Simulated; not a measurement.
# Na (P6_3/mmc): comparison of functionals at one structure

A script is to give a comparison of functionals at one structure; the system is Na (P6_3/mmc).

This is Na in the hcp structure; at room conditions it is bcc.

All numbers are computed with an electronic-structure code through its Python package. The levels of theory stand in the script.

**1. The system**

The structure is hexagonal, space group P6_3/mmc (No. 194). Conventional cell: a = 3.767 Å, b = 3.767 Å, c = 6.154 Å, α = 90.00°, β = 90.00°, γ = 120.00°. Na (site symmetry -6m2) is surrounded by 12 Na at 3.77 Å.

No structure file is read: the coordinates are typed or built in the script.

**2. Script**

xc_na.py

```python
"""Functional comparison for Na (totals differ with the potentials too)."""

import argparse
import csv
import warnings

import dft as az

parser = argparse.ArgumentParser(description="Functional comparison for Na (totals differ with the potentials too).")
parser.add_argument("--mesh", type=int, nargs=3, default=[8, 8, 4], help="k-point sampling")
parser.add_argument("--occupations", default="Marzari-Vanderbilt", help="how the bands are filled")
parser.add_argument("--width-ev", type=float, default=0.1, help="smearing width (eV)")
args = parser.parse_args()


def main() -> None:
    warnings.simplefilter("ignore", az.DeckWarning)

    system = (
        az.Lattice.from_parameters(3.767, 3.767, 6.154, alpha=90.0, beta=90.0, gamma=120.0)
        .atom("Na", (1 / 3, 2 / 3, 0.25))
        .atom("Na", (2 / 3, 1 / 3, 0.75))
    )

    model = (
        system.calculation()
        .kpoints(*args.mesh)
        .occupations(args.occupations, width=args.width_ev)
        .forces()
        .stress()
    )

    rows = []
    for value in ["blyp", "lda", "pbesol"]:
        report = model.functional(value).run(threads=1, pin="off").report
        rows.append((value, report["free_energy_ev"] / len(report["lattice"]["sites"]), report["n_iterations"], sum(report["stress_gpa"][i][i] for i in range(3)) / 3, max(abs(f) for row in report["forces_ev_ang"] for f in row), report["n_kpoints"]))

    with open("xc.csv", "w", newline="") as handle:
        writer = csv.writer(handle)
        writer.writerow(["functional", "F/atom (eV)", "iterations", "P (GPa)", "max component (eV/A)", "k-points"])
        writer.writerows([round(v, 5) if isinstance(v, float) else v for v in row] for row in rows)
    print(open("xc.csv").read())


if __name__ == "__main__":
    main()
```

**3. What the engine is handed**

The engine receives this input (first run):

```yaml
crystal:
  lattice:
    a: 3.767
    b: 3.767
    c: 6.154
    alpha: 90.0
    beta: 90.0
    gamma: 120.0
  atoms:
    - { symbol: Na, position: [0.3333333333333333, 0.6666666666666666, 0.25] }
    - { symbol: Na, position: [0.6666666666666666, 0.3333333333333333, 0.75] }
kpoints:
  mp_grid:
    grid: [8, 8, 4]
hamiltonian:
  xc: blyp
scf:
  occupations:
    method: cold
    width: 0.1
output:
  forces: true
  stress: true
```

**4. The run**

Run with:

```bash
$ python xc_na.py
```

The log of the run:

```text
functional,F/atom (eV),iterations,P (GPa),max component (eV/A),k-points
blyp,-1489.36085,7,-0.08138,0.0,30
lda,-1466.59424,5,-0.90017,0.0,30
pbesol,-1475.86803,6,-0.28414,0.0,30
```

Run time: 2.5 s. Hardware: 1 thread of Intel Xeon Gold 6455B (Sapphire Rapids), shared host; peak memory 0.39 GiB.

**5. What changed from run to run**

The engine's inputs for the other runs:

Run 2, against run 1:

```diff
@@ -16 +16 @@
-  xc: blyp
+  xc: lda
```

Run 3, against run 1:

```diff
@@ -16 +16 @@
-  xc: blyp
+  xc: pbesol
```

**6. What each run gave**

The 3 runs, in the order started:

```
run  functional  energy (eV/atom)  pressure (GPa)  SCF cycles  CPU time (s)
  1        blyp        -1489.3609           -0.08           7          0.69
  2         lda        -1466.5942           -0.90           5          0.52
  3      pbesol        -1475.8680           -0.28           6           0.7
```

Energies are free energies F = E - TS of the smeared occupations. Totals under unlike functionals or potentials can't be compared directly.

**7. What came out**

| quantity | value |
| --- | --- |
| runs compared | 3 |
| pressure at this cell | -0.9 (lda) to -0.1 GPa (blyp) |

What this shows: From lowest to highest: LDA (-0.9 GPa), PBEsol (-0.3 GPa) and BLYP (-0.1 GPa). At a fixed cell a lower pressure usually means a smaller equilibrium volume, so LDA prefers the smallest cell and BLYP the largest. For a metal this k-point mesh is coarse: on a finer one energies can move by several to tens of meV an atom and pressures by half a GPa or more, differences at one mesh by less. Forces vanish by symmetry here and test nothing. Pressure is positive in compression. This isn't the structure that Na takes at ambient conditions. Total energies of different functionals can't be compared; pressures, moments and gaps at this one structure can.
